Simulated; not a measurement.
# ZrSiRu: one candidate structure, part 3 of 3

Where does ZrSiRu go from the start given, structure reported for this formula (P-62m, No. 189)?

DFT PBE, scalar-relativistic, plane waves, PAW. Earlier steps stand in the parts before.

## (4) The relaxation

Contents of input.yaml:

```yaml
crystal:
  lattice:
    - [6.7096988415, 0.0, 0.0]
    - [-3.3548494208, 5.8107696485, 0.0]
    - [0.0, 0.0, 3.7025934341]
  atoms:
    - { symbol: Zr, position: [0.5851770946, 0.0, 0.5] }
    - { symbol: Zr, position: [0.4148229054, 0.4148229054, 0.5] }
    - { symbol: Zr, position: [0.0, 0.5851770946, 0.5] }
    - { symbol: Si, position: [0.0, 0.0, 0.5] }
    - { symbol: Si, position: [0.3333333333, 0.6666666667, 0.0] }
    - { symbol: Si, position: [0.6666666667, 0.3333333333, 0.0] }
    - { symbol: Ru, position: [0.2437330524, 0.0, 0.0] }
    - { symbol: Ru, position: [0.7562669476, 0.7562669476, 0.0] }
    - { symbol: Ru, position: [0.0, 0.2437330524, 0.0] }
basis:
  ecutwfc: 420
kpoints:
  mp_grid: { grid: [6, 6, 10] }
hamiltonian:
  xc: pbe
scf:
  occupations: { method: gaussian, width: 0.1 }
output:
  forces: true
  stress: true
  eigenvalues: true
relax:
  adjacent_minimum: "off"
  f_tol: 0.01
  max_steps: 80
  cell: { stress_tol: 0.05 }
```

The run is started by

```
$ dft run input.yaml --threads 1 --pin off --max-ram 2560MiB --backend cpu --events-out ev --progress --plain --runs-dir out
```

The log of the run:

```text
Warning: RAYON_NUM_THREADS=1 ignored (pool sized by the plan → 1); use --threads N
Engine: dft, aarch64-unknown-linux-gnu
Pseudopotentials: kind: paw
Pseudopotential: Zr, paw, valence charge 12, recommended cutoff 420 eV (normal), Zr.paw
Pseudopotential: Si, paw, valence charge 4, recommended cutoff 420 eV (normal), Si.paw
Pseudopotential: Ru, paw, valence charge 16, recommended cutoff 420 eV (normal), Ru.paw
Functional definition: PBE
  parameter kappa = 0.804
  parameter beta = 0.06672455060314922
  exchange = pbe_x(kappa = kappa, mu = beta*pi^2/3)
  correlation = pbe_c(beta = beta)
Crystal: 9 atoms, lattice volume = 144.359 Å³
Basis set: ecut = 420 eV, 2833 PW (Γ), exchange–correlation on 90×90×50 points (8 copies of the dense FFT grid, shifted against one another)
Bands: 58, of which v1, the nominal top of the filled ones, is band 48 counted from 1 (47 counted from 0)
Symmetry: 12 space group operations
Space group: P-62m (ITA 189), of the structure as read, at distance tolerance 5.2e-5 Å
k-points: 42 of 360 (time reversal used)
Non-local potential: Zr, projectors of the file, l = 0: 3, l = 1: 2, l = 2: 2, l = 3: 2
Non-local potential: Si, projectors of the file, l = 0: 2, l = 1: 2, l = 2: 2
Non-local potential: Ru, projectors of the file, l = 0: 3, l = 1: 2, l = 2: 2, l = 3: 1
PAW form: soft (Blöchl's): semilocal exchange-correlation on the pseudo side does not see the compensation charge
PAW one-centre angular grid: Zr, 590 points (default); XC on 64 Gauss nodes
PAW one-centre angular grid: Si, 110 points (default); XC on 64 Gauss nodes
PAW one-centre angular grid: Ru, 590 points (default); XC on 64 Gauss nodes
Initial density: superposition of atomic densities (neutral atoms: chi_scale 0, normalization atom), corrected by the library's trained network
Initial wavefunctions: pseudopotential atomic-orbital guess
Functional: x = pbe(κ = 0.804, μ = 0.2195149727645171), c = pbe(β = 0.06672455060314922)
SCF iter   1: F=—  HF=-32103.456942 eV  |F-HF|=—  |Δ(HF+E_count)|=         —  Δρ=6.32e-3  dr2=6.42e-2  ethr=1.77e-3  ⟨swp⟩=6.1  Hψ=8318  notcnv=0
preconditioner: auto → Kerker (q_TF=auto, 2.549 Å⁻¹)  [metal: Δε(μ)=0.003 eV  Ē_g=5.098 eV  σ=0.100 eV  W_gap=0.01  n_scr=44 (ndim 8)  ℏωp=21.4 eV  f_vac=0.000  D(μ)=5.43/eV (n_scr^D=44)]
SCF iter   2: F=—  HF=-32103.452737 eV  |F-HF|=—  |Δ(HF+E_count)|=   4.21e-3  Δρ=2.91e-3  dr2=1.49e-2  ethr=6.68e-5  ⟨swp⟩=1.3  Hψ=2829  notcnv=0
SCF iter   3: F=—  HF=-32103.450678 eV  |F-HF|=—  |Δ(HF+E_count)|=   2.06e-3  Δρ=5.29e-4  dr2=7.65e-4  ethr=1.55e-5  ⟨swp⟩=2.0  Hψ=2909  notcnv=0
SCF iter   4: F=—  HF=-32103.450571 eV  |F-HF|=—  |Δ(HF+E_count)|=   1.06e-4  Δρ=1.40e-4  dr2=4.07e-5  ethr=7.97e-7  ⟨swp⟩=2.3  Hψ=3553  notcnv=0
SCF iter   5: F=—  HF=-32103.450570 eV  |F-HF|=—  |Δ(HF+E_count)|=   1.23e-6  Δρ=3.68e-5  dr2=1.74e-6  ethr=4.24e-8  ⟨swp⟩=2.0  Hψ=3909  notcnv=0
SCF iter   6: F=-32103.450570 eV  HF=-32103.450570 eV  |F-HF|=2.14e-8  |Δ(HF+E_count)|=   1.71e-7  Δρ=6.96e-6  dr2=5.62e-8  ethr=1.04e-10  ⟨swp⟩=7.8  Hψ=11177  notcnv=0
SCF 1 converged in 6 iterations: F = -32103.450570 eV  dr2 = 5.62e-8
relax step   1: F+E_penalty+E_count = -32103.45057001 eV  Δ(F+E_penalty+E_count) = +0.000e0 eV  max|allowed force component| = 1.005e-1 eV/Å  Δτ_max = 0.0000 Å  P = +0.011 GPa  Ω = 144.359 Å³  (6 SCF iters, dr2 threshold 1.00e-7 eV, accepted)
Crystal: 9 atoms, lattice volume = 144.235 Å³
Initial density: handed on by an earlier stage of this run
Initial wavefunctions: those handed on with the density
iter 1 solved again at ethr=3.17e-6 eV; its pass at ethr=3.10e-3 eV (dr2=3.05e-3 eV) is discarded
SCF iter   1: F=—  HF=-32103.452174 eV  |F-HF|=—  |Δ(HF+E_count)|=         —  Δρ=1.10e-3  dr2=3.00e-3  ethr=3.17e-6  ⟨swp⟩=2.0  Hψ=10309  notcnv=0
preconditioner: auto → Kerker (q_TF=auto, 2.549 Å⁻¹)  [metal: Δε(μ)=0.018 eV  Ē_g=5.086 eV  σ=0.100 eV  W_gap=0.10  n_scr=44 (ndim 8)  ℏωp=21.4 eV  f_vac=0.000  D(μ)=5.78/eV (n_scr^D=44)]
SCF iter   2: F=—  HF=-32103.451825 eV  |F-HF|=—  |Δ(HF+E_count)|=   3.49e-4  Δρ=5.99e-4  dr2=9.79e-4  ethr=3.13e-6  ⟨swp⟩=1.0  Hψ=2436  notcnv=0
SCF iter   3: F=—  HF=-32103.451631 eV  |F-HF|=—  |Δ(HF+E_count)|=   1.94e-4  Δρ=9.16e-5  dr2=3.71e-5  ethr=1.02e-6  ⟨swp⟩=2.1  Hψ=3235  notcnv=0
SCF iter   4: F=—  HF=-32103.451611 eV  |F-HF|=—  |Δ(HF+E_count)|=   2.01e-5  Δρ=3.40e-5  dr2=1.33e-6  ethr=3.86e-8  ⟨swp⟩=2.0  Hψ=4406  notcnv=0
iter 5 did not close the SCF: its close was put off for the readings that it lacked (scf_convergence_deferred on its scf_iter line)
SCF iter   5: F=-32103.451611 eV  HF=-32103.451611 eV  |F-HF|=1.69e-7  |Δ(HF+E_count)|=   1.61e-7  Δρ=1.05e-5  dr2=2.34e-7  ethr=1.38e-9  ⟨swp⟩=2.0  Hψ=3304  notcnv=0
SCF iter   6: F=-32103.451611 eV  HF=-32103.451611 eV  |F-HF|=8.25e-9  |Δ(HF+E_count)|=   2.08e-8  Δρ=2.63e-6  dr2=1.24e-8  ethr=2.44e-10  ⟨swp⟩=2.2  Hψ=7162  notcnv=0
SCF 2 converged in 6 iterations: F = -32103.451611 eV  dr2 = 1.24e-8
relax step   2: F+E_penalty+E_count = -32103.45161093 eV  Δ(F+E_penalty+E_count) = -1.041e-3 eV  max|allowed force component| = 7.707e-2 eV/Å  Δτ_max = 0.0101 Å  P = +0.182 GPa  Ω = 144.235 Å³  energy of the carried Pulay correction = +3.306e-5 eV  (6 SCF iters, dr2 threshold 8.28e-7 eV, accepted)
Crystal: 9 atoms, lattice volume = 144.362 Å³
iter 1 solved again at ethr=1.40e-6 eV; its pass at ethr=3.10e-3 eV (dr2=1.35e-3 eV) is discarded
SCF iter   1: F=—  HF=-32103.452956 eV  |F-HF|=—  |Δ(HF+E_count)|=         —  Δρ=6.53e-4  dr2=1.39e-3  ethr=1.40e-6  ⟨swp⟩=2.0  Hψ=8557  notcnv=0
preconditioner: auto → Kerker (q_TF=auto, 2.549 Å⁻¹)  [metal: Δε(μ)=0.009 eV  Ē_g=5.080 eV  σ=0.100 eV  W_gap=0.05  n_scr=44 (ndim 8)  ℏωp=21.4 eV  f_vac=0.000  D(μ)=6.01/eV (n_scr^D=44)]
SCF iter   2: F=—  HF=-32103.452781 eV  |F-HF|=—  |Δ(HF+E_count)|=   1.75e-4  Δρ=3.78e-4  dr2=5.67e-4  ethr=1.40e-6  ⟨swp⟩=1.0  Hψ=2436  notcnv=0
SCF iter   3: F=—  HF=-32103.452668 eV  |F-HF|=—  |Δ(HF+E_count)|=   1.12e-4  Δρ=6.48e-5  dr2=5.41e-6  ethr=5.91e-7  ⟨swp⟩=2.0  Hψ=3424  notcnv=0
SCF iter   4: F=—  HF=-32103.452661 eV  |F-HF|=—  |Δ(HF+E_count)|=   7.11e-6  Δρ=2.17e-5  dr2=8.00e-7  ethr=5.64e-9  ⟨swp⟩=2.0  Hψ=4473  notcnv=0
iter 5 did not close the SCF: its close was put off for the readings that it lacked (scf_convergence_deferred on its scf_iter line)
SCF iter   5: F=-32103.452661 eV  HF=-32103.452661 eV  |F-HF|=5.13e-8  |Δ(HF+E_count)|=   1.50e-7  Δρ=6.14e-6  dr2=7.75e-8  ethr=8.33e-10  ⟨swp⟩=2.0  Hψ=3379  notcnv=0
SCF iter   6: F=-32103.452661 eV  HF=-32103.452661 eV  |F-HF|=9.97e-10  |Δ(HF+E_count)|=   8.57e-9  Δρ=1.43e-6  dr2=3.05e-9  ethr=8.07e-11  ⟨swp⟩=2.0  Hψ=7056  notcnv=0
SCF 3 converged in 6 iterations: F = -32103.452661 eV  dr2 = 3.05e-9
relax step   3: F+E_penalty+E_count = -32103.45266085 eV  Δ(F+E_penalty+E_count) = -1.050e-3 eV  max|allowed force component| = 1.320e-2 eV/Å  Δτ_max = 0.0079 Å  P = +0.006 GPa  Ω = 144.362 Å³  energy of the carried Pulay correction = -9.025e-7 eV  (6 SCF iters, dr2 threshold 3.71e-7 eV, accepted)
iter 1 solved again at ethr=2.81e-8 eV; its pass at ethr=3.10e-3 eV (dr2=2.70e-5 eV) is discarded
SCF iter   1: F=—  HF=-32103.452689 eV  |F-HF|=—  |Δ(HF+E_count)|=         —  Δρ=1.06e-4  dr2=2.68e-5  ethr=2.81e-8  ⟨swp⟩=2.0  Hψ=8344  notcnv=0
preconditioner: auto → Kerker (q_TF=auto, 2.549 Å⁻¹)  [metal: Δε(μ)=0.012 eV  Ē_g=5.081 eV  σ=0.100 eV  W_gap=0.07  n_scr=44 (ndim 8)  ℏωp=21.4 eV  f_vac=0.000  D(μ)=5.98/eV (n_scr^D=44)]
SCF iter   2: F=—  HF=-32103.452676 eV  |F-HF|=—  |Δ(HF+E_count)|=   1.37e-5  Δρ=6.22e-5  dr2=1.17e-5  ethr=2.80e-8  ⟨swp⟩=1.0  Hψ=2436  notcnv=0
SCF iter   3: F=—  HF=-32103.452674 eV  |F-HF|=—  |Δ(HF+E_count)|=   2.19e-6  Δρ=8.92e-6  dr2=8.92e-8  ethr=1.22e-8  ⟨swp⟩=2.0  Hψ=3413  notcnv=0
SCF iter   4: F=—  HF=-32103.452682 eV  |F-HF|=—  |Δ(HF+E_count)|=   8.61e-6  Δρ=1.82e-6  dr2=6.62e-9  ethr=9.30e-11  ⟨swp⟩=2.0  Hψ=3558  notcnv=0
iter 5 did not close the SCF: its close was put off for the readings that it lacked (scf_convergence_deferred on its scf_iter line)
SCF iter   5: F=-32103.452682 eV  HF=-32103.452682 eV  |F-HF|=2.47e-10  |Δ(HF+E_count)|=   1.51e-9  Δρ=4.86e-7  dr2=4.51e-10  ethr=6.89e-12  ⟨swp⟩=2.0  Hψ=3439  notcnv=0
SCF iter   6: F=-32103.452682 eV  HF=-32103.452682 eV  |F-HF|=2.18e-11  |Δ(HF+E_count)|=  6.55e-11  Δρ=1.40e-7  dr2=3.58e-11  ethr=1.00e-12  ⟨swp⟩=2.1  Hψ=7067  notcnv=0
SCF 4 converged in 6 iterations: F = -32103.452682 eV  dr2 = 3.58e-11
relax step   4: F+E_penalty+E_count = -32103.45268212 eV  Δ(F+E_penalty+E_count) = -2.127e-5 eV  max|allowed force component| = 1.308e-3 eV/Å  Δτ_max = 0.0008 Å  P = -0.001 GPa  Ω = 144.362 Å³  energy of the carried Pulay correction = -8.495e-7 eV  (6 SCF iters, dr2 threshold 1.09e-8 eV, accepted)
Initial wavefunctions: pseudopotential atomic-orbital guess (no wavefunctions were taken with the density)
iter 1 solved again at ethr=3.28e-7 eV; its pass at ethr=3.10e-3 eV (dr2=3.15e-4 eV) is discarded
SCF iter   1: F=—  HF=-32103.452669 eV  |F-HF|=—  |Δ(HF+E_count)|=         —  Δρ=6.32e-6  dr2=9.33e-9  ethr=3.28e-7  ⟨swp⟩=3.0  Hψ=14142  notcnv=0
eigensolver tolerance schedule: the retry pair's looser diagonalisation over-reported the residual by 33731.36 of it (diagonalisation noise at an unbounded share of the residual, at the tolerance the schedule requests for it); recorded, not acted on — ethr = c·dr2/N_el stays at c = 1.0e-1
preconditioner: auto → Kerker (q_TF=auto, 2.549 Å⁻¹)  [metal: Δε(μ)=0.013 eV  Ē_g=5.081 eV  σ=0.100 eV  W_gap=0.07  n_scr=44 (ndim 8)  ℏωp=21.4 eV  f_vac=0.000  D(μ)=5.98/eV (n_scr^D=44)]
SCF iter   2: F=—  HF=-32103.452666 eV  |F-HF|=—  |Δ(HF+E_count)|=   2.72e-6  Δρ=3.16e-6  dr2=2.20e-9  ethr=9.72e-12  ⟨swp⟩=3.2  Hψ=6437  notcnv=0
SCF iter   3: F=—  HF=-32103.452666 eV  |F-HF|=—  |Δ(HF+E_count)|=   2.65e-9  Δρ=1.00e-6  dr2=2.14e-10  ethr=2.30e-12  ⟨swp⟩=2.6  Hψ=4493  notcnv=0
iter 4 did not close the SCF: its close was put off for the readings that it lacked (scf_convergence_deferred on its scf_iter line)
SCF iter   4: F=-32103.452666 eV  HF=-32103.452666 eV  |F-HF|=1.46e-11  |Δ(HF+E_count)|=  4.80e-10  Δρ=1.67e-7  dr2=1.44e-11  ethr=1.00e-12  ⟨swp⟩=1.0  Hψ=2436  notcnv=0
iter 5 did not close the SCF: its close was put off for the readings that it lacked (scf_convergence_deferred on its scf_iter line)
SCF iter   5: F=-32103.452666 eV  HF=-32103.452666 eV  |F-HF|=3.64e-12  |Δ(HF+E_count)|=  1.09e-11  Δρ=3.42e-8  dr2=1.10e-12  ethr=1.00e-12  ⟨swp⟩=1.0  Hψ=2436  notcnv=0
iter 6 did not close the SCF: its close was put off for the readings that it lacked (scf_convergence_deferred on its scf_iter line)
SCF iter   6: F=-32103.452666 eV  HF=-32103.452666 eV  |F-HF|=3.64e-12  |Δ(HF+E_count)|=  3.64e-12  Δρ=1.25e-8  dr2=1.75e-13  ethr=1.00e-12  ⟨swp⟩=1.0  Hψ=2436  notcnv=0
iter 7 did not close the SCF: its close was put off for the readings that it lacked (scf_convergence_deferred on its scf_iter line)
SCF iter   7: F=-32103.452666 eV  HF=-32103.452666 eV  |F-HF|=3.64e-12  |Δ(HF+E_count)|=  3.64e-12  Δρ=5.13e-9  dr2=2.09e-14  ethr=1.00e-12  ⟨swp⟩=1.0  Hψ=2436  notcnv=0
SCF iter   8: F=-32103.452666 eV  HF=-32103.452666 eV  |F-HF|=3.64e-12  |Δ(HF+E_count)|=  3.64e-12  Δρ=1.95e-9  dr2=2.64e-15  ethr=1.00e-12  ⟨swp⟩=1.4  Hψ=5072  notcnv=0
SCF 5 converged in 8 iterations: F = -32103.452666 eV  dr2 = 2.64e-15
relax step   5: F+E_penalty+E_count = -32103.45266635 eV  Δ(F+E_penalty+E_count) = +1.578e-5 eV  max|allowed force component| = 1.316e-3 eV/Å  Δτ_max = 0.0000 Å  P = -0.001 GPa  Ω = 144.362 Å³  stress off target by 1.79e-2 GPa  SCF on the basis re-selected at this cell (its energy is not comparable with the rows above)  (8 SCF iters)
basis re-selected at this cell: Δ(F+E_penalty+E_count) = +1.578e-5 eV, ΔP = +0.000 GPa vs the last step (what re-selecting the basis moved, of the pressure what is left beyond the Pulay correction that the steps carried, after the strain that the cell walked since its last selection, with what the two solves' SCF thresholds leave and, on support functions, any second-order correction that the steps lacked; it is no measure of the basis error at this ecutwfc). This SCF's stress stands 1.79e-2 GPa from its target on what of the cell is left free (relax.cell.stress_tol is 5.00e-2 GPa) and its largest allowed force component is 1.32e-3 eV/Å (relax.f_tol is 1.00e-2 eV/Å): within both
SCF converged after 8 iterations
Free energy (F): -32103.452666 eV
Harris-Foulkes:  -32103.452666 eV  (|F-HF|=3.64e-12)
Internal energy: -32103.422790 eV  (E = F + TS)
E sigma→0 (E₀):  -32103.437728 eV
Entropy (-TS):   -0.029877 eV (-3.320 meV/atom)
Fermi energy:    16.444181 eV
--- Per-component energies (eV) ---
  E_band       = -561.276377
  E_kinetic    = 2676.279832
  E_local      = -7261.193161  (includes V_loc(G=0)·N_el)
  E_nonlocal   = 1343.483770
  E_hartree    = 2517.887504
  E_xc         = -1230.535191
  E_vxc        = -1441.817115  (∫ρ·V_xc dr)
  E_paw        = -20782.721051  (= ΣΔE_a)
  E_vpaw       = -913.804274  (= ΣTr[D̂ρ^β])
  E_aug_tail   = -0.000438  (compensation charges beyond the density's cutoff)
  E_ewald      = -9366.624054
  E_smearing   = -0.029877  (= −TS)
  E_closure    = -0.000000  (closes the sum)
  Σ components = -32103.452666   (vs F -32103.452666, Δ=0.00e0)
--- Forces (eV/Å), atoms counted from 1 ---
  atom   1  Zr    -0.00015892    -0.00000000     0.00000000
  atom   2  Zr     0.00007946     0.00013763     0.00000000
  atom   3  Zr     0.00007946    -0.00013763     0.00000000
  atom   4  Si     0.00000000    -0.00000000    -0.00000000
  atom   5  Si    -0.00000000    -0.00000000     0.00000000
  atom   6  Si    -0.00000000     0.00000000     0.00000000
  atom   7  Ru    -0.00131588    -0.00000000     0.00000000
  atom   8  Ru     0.00065794     0.00113958     0.00000000
  atom   9  Ru     0.00065794    -0.00113958     0.00000000
  max |Σ_I F_I| component: 8.98e-17 eV/Å
--- Stress (GPa, compression-positive) ---
       -0.009944      -0.000000       0.000000
       -0.000000      -0.009944       0.000000
       -0.000000       0.000000       0.017875
  P = ⅓ Tr σ = -0.0007 GPa (-0.007 kbar)
--- Band table (eV; the first three rows and the last of 42) ---
  k-point 0: bands = ["-55.9986", "-55.9756", "-55.9756", "-32.3948", "-32.3698", "-32.3698", "-26.2528", "-26.0951", "-26.0951", "-25.9827", "-25.9827", "-25.9486", "-25.9147", "-25.8852", "-25.8852", "-10.6344", "-10.5276", "-10.5276", "-10.4369", "-10.4080", "-10.4010", "-10.4010", "-10.3177", "-10.3177", "6.2856", "7.8702", "8.8291", "11.5721", "11.5721", "11.9497", "12.0004", "12.0004", "12.4972", "13.1924", "13.1924", "13.2039", "13.9493", "13.9493", "14.0135", "14.1748", "14.1748", "14.6522", "14.6522", "14.9769", "14.9769", "16.3109", "16.6820", "16.7181", "16.7181", "16.9986", "17.0287", "17.5918", "17.5918", "18.1809", "18.1809", "18.7602", "18.9406", "19.3170"]
  k-point 1: bands = ["-55.9986", "-55.9755", "-55.9755", "-32.3941", "-32.3690", "-32.3690", "-26.2526", "-26.0953", "-26.0953", "-25.9825", "-25.9825", "-25.9485", "-25.9162", "-25.8870", "-25.8870", "-10.6319", "-10.5256", "-10.5256", "-10.4533", "-10.4141", "-10.4141", "-10.4072", "-10.3165", "-10.3165", "6.4032", "7.9243", "8.7751", "11.6691", "11.6691", "11.9144", "12.0956", "12.0956", "12.4787", "13.2332", "13.2345", "13.2345", "13.7375", "13.7375", "13.9723", "14.0278", "14.0278", "14.6145", "14.6145", "15.2313", "15.2313", "15.7778", "16.6640", "16.8560", "16.8560", "17.0831", "17.1293", "17.5827", "17.5827", "18.1868", "18.1868", "18.6535", "19.1185", "19.1185"]
  k-point 2: bands = ["-55.9984", "-55.9754", "-55.9754", "-32.3924", "-32.3668", "-32.3668", "-26.2520", "-26.0957", "-26.0957", "-25.9821", "-25.9821", "-25.9481", "-25.9202", "-25.8916", "-25.8916", "-10.6254", "-10.5204", "-10.5204", "-10.4957", "-10.4481", "-10.4481", "-10.4053", "-10.3135", "-10.3135", "6.7371", "8.0691", "8.6379", "11.8211", "11.9159", "11.9159", "12.3041", "12.3041", "12.3680", "13.2057", "13.2057", "13.3102", "13.5995", "13.5995", "13.7653", "13.7653", "13.8474", "14.6493", "14.6493", "15.1569", "15.4430", "15.4430", "16.2107", "17.1484", "17.2952", "17.2952", "17.3746", "17.4318", "17.4318", "18.1940", "18.1940", "18.2678", "18.7796", "18.7796"]
  k-point 41: bands = ["-55.9978", "-55.9750", "-55.9750", "-32.3742", "-32.3742", "-32.3614", "-26.2498", "-26.0961", "-26.0961", "-25.9827", "-25.9827", "-25.9459", "-25.9344", "-25.9017", "-25.9017", "-10.5670", "-10.5670", "-10.5424", "-10.5256", "-10.5256", "-10.4719", "-10.3844", "-10.3844", "-10.3445", "7.9567", "8.4420", "8.4420", "10.6101", "11.6964", "11.6964", "12.7564", "12.8102", "12.8102", "13.1983", "13.1983", "13.3253", "13.9855", "14.2155", "14.2155", "14.3786", "14.5016", "14.5016", "14.6776", "14.7990", "14.7990", "15.3160", "15.3160", "15.5974", "15.9255", "15.9255", "17.0625", "18.4173", "18.8646", "18.9364", "18.9364", "19.0157", "19.0157", "19.8455"]
--- Relaxed structure (4 steps of the walk, 4 accepted, 1 SCFs on fresh bases) ---
  F+E_penalty+E_count = -32103.45266635 eV   max|allowed force component| = 1.316e-3 eV/Å   (the final SCF, on the basis selected at the relaxed cell)
  cell:  # Å, volume = 144.3618 Å³
    - [6.69875892355375, 2.8820562791949696e-11, -2.061538149766337e-19]
    - [-3.3493794618018344, 5.8012954016108385, 1.0307690748908468e-19]
    - [-1.137612551289005e-19, -1.727511201101167e-34, 3.714778398696878]
  atoms:
    - { symbol: Zr, position: [0.5853774118661197, 4.3515340234931503e-20, 0.5] }
    - { symbol: Zr, position: [0.41462258813388025, 0.41462258813388025, 0.5] }
    - { symbol: Zr, position: [8.491218778497756e-21, 0.5853774118661197, 0.5] }
    - { symbol: Si, position: [1.1625683643733175e-20, 6.634131605498326e-20, 0.5] }
    - { symbol: Si, position: [0.3333333333333333, 0.6666666666666667, 3.157315197853066e-35] }
    - { symbol: Si, position: [0.6666666666666667, 0.3333333333333333, -3.009265538105056e-35] }
    - { symbol: Ru, position: [0.24446179308377958, 5.763670814879558e-20, -2.443593697111767e-20] }
    - { symbol: Ru, position: [0.7555382069162204, 0.7555382069162204, 1.2217968485467758e-20] }
    - { symbol: Ru, position: [1.3877787807814457e-17, 0.2444617930837796, 1.2217968485649989e-20] }
```

Run time: 2.5 min. Hardware: 1 thread of Arm Neoverse V2, shared host; peak memory 0.55 GiB.

Step by step:

| step | E - E(step 1) (eV/cell) | largest force component (eV/Å) | pressure (GPa) | volume (Å³) |
| --- | --- | --- | --- | --- |
| 1 | 0.0000 | 0.1005 | 0.01 | 144.36 |
| 2 | -0.0010 | 0.0771 | 0.18 | 144.24 |
| 3 | -0.0021 | 0.0132 | 0.01 | 144.36 |
| 4 | -0.0021 | 0.0013 | 0.00 | 144.36 |
| 5 | -0.0021 | 0.0013 | 0.00 | 144.36 |

Step 1 is the start. Step 5 repeats the geometry before it on a plane-wave basis chosen anew for that cell, so its energy need not be comparable with the rows above.

|  | before | after | change |
| --- | --- | --- | --- |
| a (Å) | 6.710 | 6.699 | -0.2 % |
| b (Å) | 6.710 | 6.699 | -0.2 % |
| c (Å) | 3.703 | 3.715 | +0.3 % |
| volume (Å³/atom) | 16.04 | 16.04 | 0.0 % |
| shortest distance (Å) | 2.470 | 2.476 | +0.2 % |
| space group (0.01 Å) | P-62m | P-62m | same |

The run keeps the 12 symmetry operations of the start, so it could not have lowered the symmetry.

## (5) Results

The summary covers parts 1 to 3. Changes of volume or cell count from the first structure of part 1.

Formation energies count from the elements, computed with the same settings in runs not shown here.

```
                          quantity                                                                       value
                              cell  a = 6.699 Å, b = 6.699 Å, c = 3.715 Å, α = 90.00°, β = 90.00°, γ = 120.00°
                       space group                                                             P-62m (No. 189)
                            volume                                                               16.04 Å³/atom
                   gap on the mesh                                                                none (metal)
formation energy from the elements                                                              -0.937 eV/atom
```

What this shows: The space group stayed P-62m, and from the first guess the volume went from 15.78 to 16.04 Å³/atom. With -0.94 eV/atom it lies under the elements, which doesn't yet make it stable against other compounds of them.
